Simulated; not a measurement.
# Si: scans of the energy surface, part 2 of 2

This session takes Si and sets out to compute the harmonic modes and trace the energy along mode 1.

DFT LDA, scalar-relativistic, plane waves, PAW. The steps go on from the part before.

**9. Point x = 0.228 Å**

File input.yaml:

```yaml
crystal:
  lattice:
    - [4.5521371177, -2.4347064048, 0.0]
    - [4.5521371177, 2.4347064048, 0.0]
    - [0.0, 0.0, 5.3276483681]
  atoms:
    - { symbol: Si, position: [0.5249882631, 0.5249882631, 0.77050631] }
    - { symbol: Si, position: [0.4750117369, 0.4750117369, 0.22949369] }
    - { symbol: Si, position: [1.0249882631, 0.0249882631, 0.27050631] }
    - { symbol: Si, position: [-0.0249882631, 0.9750117369, 0.72949369] }
    - { symbol: Si, position: [0.7262158274, 0.7262158274, 0.4664303127] }
    - { symbol: Si, position: [0.2262158274, 0.2262158274, -0.0335696873] }
    - { symbol: Si, position: [0.2737841726, 0.2737841726, 0.5335696873] }
    - { symbol: Si, position: [0.7737841726, 0.7737841726, 0.0335696873] }
basis:
  ecutwfc: 420
kpoints:
  mp_grid: { grid: [10, 10, 8] }
hamiltonian:
  xc: lda
scf:
  occupations: { method: gaussian, width: 0.15 }
output:
  forces: true
  stress: true
  eigenvalues: true
```

Command:

```sh
$ dft run input.yaml --threads 2 --pin off --max-ram 5120MiB --backend cpu --events-out ev --progress --plain --runs-dir out
```

Standard output, cut to the lines that bear on the results:

```text
Warning: RAYON_NUM_THREADS=2 ignored (pool sized by the plan → 2); use --threads N
[...]
Pseudopotentials: kind: paw
Pseudopotential: Si, paw, valence charge 4, recommended cutoff 420 eV (normal), Si.paw
Functional definition: SPW92
[...]
Crystal: 8 atoms, lattice volume = 118.094 Å³
Basis set: ecut = 420 eV, 2323 PW (Γ)
Bands: 24, of which v1, the nominal top of the filled ones, is band 16 counted from 1 (15 counted from 0)
Symmetry: 8 space group operations
Space group: C2/m (ITA 12), of the structure as read, at distance tolerance 4.9e-5 Å
k-points: 227 of 800
[...]
SCF iter   1: F=—  HF=-4867.438474 eV  |F-HF|=—  |Δ(HF+E_count)|=         —  Δρ=4.94e-3  dr2=2.42e-2  ethr=1.77e-3  ⟨swp⟩=8.4  Hψ=33217  notcnv=0
[...]
SCF iter   6: F=-4867.428827 eV  HF=-4867.428827 eV  |F-HF|=2.98e-10  |Δ(HF+E_count)|=   1.28e-8  Δρ=8.69e-7  dr2=8.03e-10  ethr=2.51e-10  ⟨swp⟩=6.8  Hψ=25963  notcnv=0
[...]
SCF converged after 6 iterations
Free energy (F): -4867.428827 eV
[...]
E sigma→0 (E₀):  -4867.414801 eV
Entropy (-TS):   -0.028052 eV (-3.506 meV/atom)
Fermi energy:    9.906780 eV
[...]
--- Forces (eV/Å), atoms counted from 1 ---
  atom   1  Si     0.02027427     0.00000000     0.12128776
  atom   2  Si    -0.02027427    -0.00000000    -0.12128776
  atom   3  Si     0.02027427     0.00000000     0.12128776
  atom   4  Si    -0.02027427    -0.00000000    -0.12128776
  atom   5  Si     0.04685897    -0.00000000     0.59701128
  atom   6  Si     0.04685897    -0.00000000     0.59701128
  atom   7  Si    -0.04685897     0.00000000    -0.59701128
  atom   8  Si    -0.04685897     0.00000000    -0.59701128
[...]
--- Stress (GPa, compression-positive) ---
        1.403517       0.000000      -2.223657
        0.000000      -2.757083       0.000000
       -2.223657       0.000000       3.450655
  P = ⅓ Tr σ = 0.6990 GPa (6.990 kbar)
--- Band table (eV; the first three rows and the last of 227) ---
[... band rows left out ...]
[...]
```

It took 17 s on 2 threads of Oxide Virtual Turin-like (Zen 5), shared host; peak memory 0.76 GiB.

**10. Point x = 0.163 Å**

File input.yaml:

```yaml
crystal:
  lattice:
    - [4.5521371177, -2.4347064048, 0.0]
    - [4.5521371177, 2.4347064048, 0.0]
    - [0.0, 0.0, 5.3276483681]
  atoms:
    - { symbol: Si, position: [0.5178487594, 0.5178487594, 0.77050631] }
    - { symbol: Si, position: [0.4821512406, 0.4821512406, 0.22949369] }
    - { symbol: Si, position: [1.0178487594, 0.0178487594, 0.27050631] }
    - { symbol: Si, position: [-0.0178487594, 0.9821512406, 0.72949369] }
    - { symbol: Si, position: [0.7262158274, 0.7262158274, 0.4760216519] }
    - { symbol: Si, position: [0.2262158274, 0.2262158274, -0.0239783481] }
    - { symbol: Si, position: [0.2737841726, 0.2737841726, 0.5239783481] }
    - { symbol: Si, position: [0.7737841726, 0.7737841726, 0.0239783481] }
basis:
  ecutwfc: 420
kpoints:
  mp_grid: { grid: [10, 10, 8] }
hamiltonian:
  xc: lda
scf:
  occupations: { method: gaussian, width: 0.15 }
output:
  forces: true
  stress: true
  eigenvalues: true
```

Command:

```sh
$ dft run input.yaml --threads 2 --pin off --max-ram 5120MiB --backend cpu --events-out ev --progress --plain --runs-dir out
```

Standard output, cut to the lines that bear on the results:

```text
Warning: RAYON_NUM_THREADS=2 ignored (pool sized by the plan → 2); use --threads N
[...]
[... 3 set-up lines as earlier in the session ...]
[...]
Crystal: 8 atoms, lattice volume = 118.094 Å³
Basis set: ecut = 420 eV, 2323 PW (Γ)
Bands: 24, of which v1, the nominal top of the filled ones, is band 16 counted from 1 (15 counted from 0)
[... 2 set-up lines as earlier in the session ...]
k-points: 227 of 800
[...]
SCF iter   1: F=—  HF=-4867.501847 eV  |F-HF|=—  |Δ(HF+E_count)|=         —  Δρ=4.93e-3  dr2=2.45e-2  ethr=1.77e-3  ⟨swp⟩=8.5  Hψ=33190  notcnv=0
[...]
SCF iter   6: F=-4867.491790 eV  HF=-4867.491790 eV  |F-HF|=3.17e-10  |Δ(HF+E_count)|=   7.79e-9  Δρ=8.17e-7  dr2=6.94e-10  ethr=2.50e-10  ⟨swp⟩=6.8  Hψ=26336  notcnv=0
[...]
SCF converged after 6 iterations
Free energy (F): -4867.491790 eV
[...]
E sigma→0 (E₀):  -4867.477778 eV
Entropy (-TS):   -0.028025 eV (-3.503 meV/atom)
Fermi energy:    9.907859 eV
[...]
--- Forces (eV/Å), atoms counted from 1 ---
  atom   1  Si     0.05357608     0.00000000     0.07579038
  atom   2  Si    -0.05357608    -0.00000000    -0.07579038
  atom   3  Si     0.05357608     0.00000000     0.07579038
  atom   4  Si    -0.05357608    -0.00000000    -0.07579038
  atom   5  Si     0.05641627    -0.00000000     0.17719439
  atom   6  Si     0.05641627    -0.00000000     0.17719439
  atom   7  Si    -0.05641627     0.00000000    -0.17719439
  atom   8  Si    -0.05641627     0.00000000    -0.17719439
[...]
--- Stress (GPa, compression-positive) ---
        0.911347       0.000000      -1.313708
        0.000000      -1.635443       0.000000
       -1.313708       0.000000       1.366580
  P = ⅓ Tr σ = 0.2142 GPa (2.142 kbar)
--- Band table (eV; the first three rows and the last of 227) ---
[... band rows left out ...]
[...]
```

Wall time 14 s (2 threads of Oxide Virtual Turin-like (Zen 5), shared host); peak memory 0.75 GiB.

**11. Point x = 0.098 Å**

File input.yaml:

```yaml
crystal:
  lattice:
    - [4.5521371177, -2.4347064048, 0.0]
    - [4.5521371177, 2.4347064048, 0.0]
    - [0.0, 0.0, 5.3276483681]
  atoms:
    - { symbol: Si, position: [0.5107092556, 0.5107092556, 0.77050631] }
    - { symbol: Si, position: [0.4892907444, 0.4892907444, 0.22949369] }
    - { symbol: Si, position: [1.0107092556, 0.0107092556, 0.27050631] }
    - { symbol: Si, position: [-0.0107092556, 0.9892907444, 0.72949369] }
    - { symbol: Si, position: [0.7262158274, 0.7262158274, 0.4856129912] }
    - { symbol: Si, position: [0.2262158274, 0.2262158274, -0.0143870088] }
    - { symbol: Si, position: [0.2737841726, 0.2737841726, 0.5143870088] }
    - { symbol: Si, position: [0.7737841726, 0.7737841726, 0.0143870088] }
basis:
  ecutwfc: 420
kpoints:
  mp_grid: { grid: [10, 10, 8] }
hamiltonian:
  xc: lda
scf:
  occupations: { method: gaussian, width: 0.15 }
output:
  forces: true
  stress: true
  eigenvalues: true
```

Command:

```sh
$ dft run input.yaml --threads 2 --pin off --max-ram 5120MiB --backend cpu --events-out ev --progress --plain --runs-dir out
```

Standard output, cut to the lines that bear on the results:

```text
[...]
SCF converged after 6 iterations
Free energy (F): -4867.493394 eV
[...]
E sigma→0 (E₀):  -4867.479647 eV
Entropy (-TS):   -0.027495 eV (-3.437 meV/atom)
Fermi energy:    9.916972 eV
[...]
--- Forces (eV/Å), atoms counted from 1 ---
  atom   1  Si     0.05012815     0.00000000     0.03667572
  atom   2  Si    -0.05012815    -0.00000000    -0.03667572
  atom   3  Si     0.05012815     0.00000000     0.03667572
  atom   4  Si    -0.05012815    -0.00000000    -0.03667572
  atom   5  Si     0.03044540    -0.00000000     0.00745217
  atom   6  Si     0.03044540    -0.00000000     0.00745217
  atom   7  Si    -0.03044540     0.00000000    -0.00745217
  atom   8  Si    -0.03044540     0.00000000    -0.00745217
[...]
--- Stress (GPa, compression-positive) ---
        0.435918      -0.000000      -0.748147
       -0.000000      -0.705528      -0.000000
       -0.748147      -0.000000       0.226568
  P = ⅓ Tr σ = -0.0143 GPa (-0.143 kbar)
--- Band table (eV; the first three rows and the last of 227) ---
  k-point 0: bands = ["-4.0824", "0.8857", "0.8998", "2.3346", "2.6530", "2.8111", "3.1587", "4.3642", "4.5680", "7.1032", "7.1881", "7.3257", "7.4000", "7.6880", "7.8800", "7.9122", "7.9462", "8.1045", "8.1726", "11.1860", "11.5177", "14.6925", "15.5478", "15.9835"]
[...]
```

It took 18 s on 2 threads of Oxide Virtual Turin-like (Zen 5), shared host; peak memory 0.75 GiB.

**12. At x = 0.033 Å**

File input.yaml:

```yaml
crystal:
  lattice:
    - [4.5521371177, -2.4347064048, 0.0]
    - [4.5521371177, 2.4347064048, 0.0]
    - [0.0, 0.0, 5.3276483681]
  atoms:
    - { symbol: Si, position: [0.5035697519, 0.5035697519, 0.77050631] }
    - { symbol: Si, position: [0.4964302481, 0.4964302481, 0.22949369] }
    - { symbol: Si, position: [1.0035697519, 0.0035697519, 0.27050631] }
    - { symbol: Si, position: [-0.0035697519, 0.9964302481, 0.72949369] }
    - { symbol: Si, position: [0.7262158274, 0.7262158274, 0.4952043304] }
    - { symbol: Si, position: [0.2262158274, 0.2262158274, -0.0047956696] }
    - { symbol: Si, position: [0.2737841726, 0.2737841726, 0.5047956696] }
    - { symbol: Si, position: [0.7737841726, 0.7737841726, 0.0047956696] }
basis:
  ecutwfc: 420
kpoints:
  mp_grid: { grid: [10, 10, 8] }
hamiltonian:
  xc: lda
scf:
  occupations: { method: gaussian, width: 0.15 }
output:
  forces: true
  stress: true
  eigenvalues: true
```

Command:

```sh
$ dft run input.yaml --threads 2 --pin off --max-ram 5120MiB --backend cpu --events-out ev --progress --plain --runs-dir out
```

Standard output, cut to the lines that bear on the results:

```text
[...]
SCF converged after 6 iterations
Free energy (F): -4867.481075 eV
[...]
E sigma→0 (E₀):  -4867.466793 eV
Entropy (-TS):   -0.028564 eV (-3.570 meV/atom)
Fermi energy:    9.927086 eV
[...]
--- Forces (eV/Å), atoms counted from 1 ---
  atom   1  Si     0.02114375     0.00000000     0.01394681
  atom   2  Si    -0.02114375    -0.00000000    -0.01394681
  atom   3  Si     0.02114375     0.00000000     0.01394681
  atom   4  Si    -0.02114375    -0.00000000    -0.01394681
  atom   5  Si     0.00458100    -0.00000000    -0.01482524
  atom   6  Si     0.00458100    -0.00000000    -0.01482524
  atom   7  Si    -0.00458100     0.00000000     0.01482524
  atom   8  Si    -0.00458100     0.00000000     0.01482524
[...]
--- Stress (GPa, compression-positive) ---
        0.159836      -0.000000      -0.260830
       -0.000000      -0.131593      -0.000000
       -0.260830      -0.000000      -0.240677
  P = ⅓ Tr σ = -0.0708 GPa (-0.708 kbar)
--- Band table (eV; the first three rows and the last of 227) ---
  k-point 0: bands = ["-4.0823", "0.8899", "0.8969", "2.3370", "2.6354", "2.8420", "3.1663", "4.3388", "4.5813", "7.0832", "7.1540", "7.3638", "7.4425", "7.6662", "7.8542", "7.9059", "7.9483", "8.1109", "8.1930", "11.1889", "11.5662", "14.6447", "15.4610", "16.0084"]
[...]
```

Run time: 17 s. Hardware: 2 threads of Oxide Virtual Turin-like (Zen 5), shared host; peak memory 0.75 GiB.

**13. The scan collected**

The scan, with free energies counted from the undisturbed cell:

```tsv
x (Å)	ΔE (meV/cell)	force along the mode (eV/Å)	pressure (GPa)
-0.260	127.7	3.049	1.1
-0.130	-17.9	-0.004	0.1
0.000	0.0	0.000	-0.1
0.033	-2.2	0.131	-0.1
0.065	-7.9	0.207	-0.1
0.098	-14.5	0.177	0.0
0.163	-12.9	-0.343	0.2
0.195	6.9	-0.918	0.4
0.228	50.0	-1.796	0.7
```

Not run, since symmetry makes them alike: 0.260 repeats -0.260, -0.195 repeats 0.195, 0.130 repeats -0.130, -0.065 repeats 0.065. Energy, pressure and gap are the same there.

**14. Summary of results**

The summary covers parts 1 to 2.

| quantity | value |
| --- | --- |
| modes | 24 from 80i to 375 cm⁻¹ |
| harmonic wavenumber of the mode (freezing in a mode) | 80i cm⁻¹ |
| the same from the force at an amplitude of 0.033 Å (freezing in a mode) | 78i cm⁻¹ |
| lowest sampled point (freezing in a mode) | 17.9 meV/cell below the start, at x = -0.130 Å |

**Reading.** 1 mode is unstable at this geometry, the strongest at 80i cm⁻¹. Freezing in a mode: the force at the smallest amplitude gives 78i cm⁻¹ against 80i cm⁻¹ from the phonon run, so the curve is close to a parabola there. Cell and other modes are frozen, so the relaxed gain would be larger.
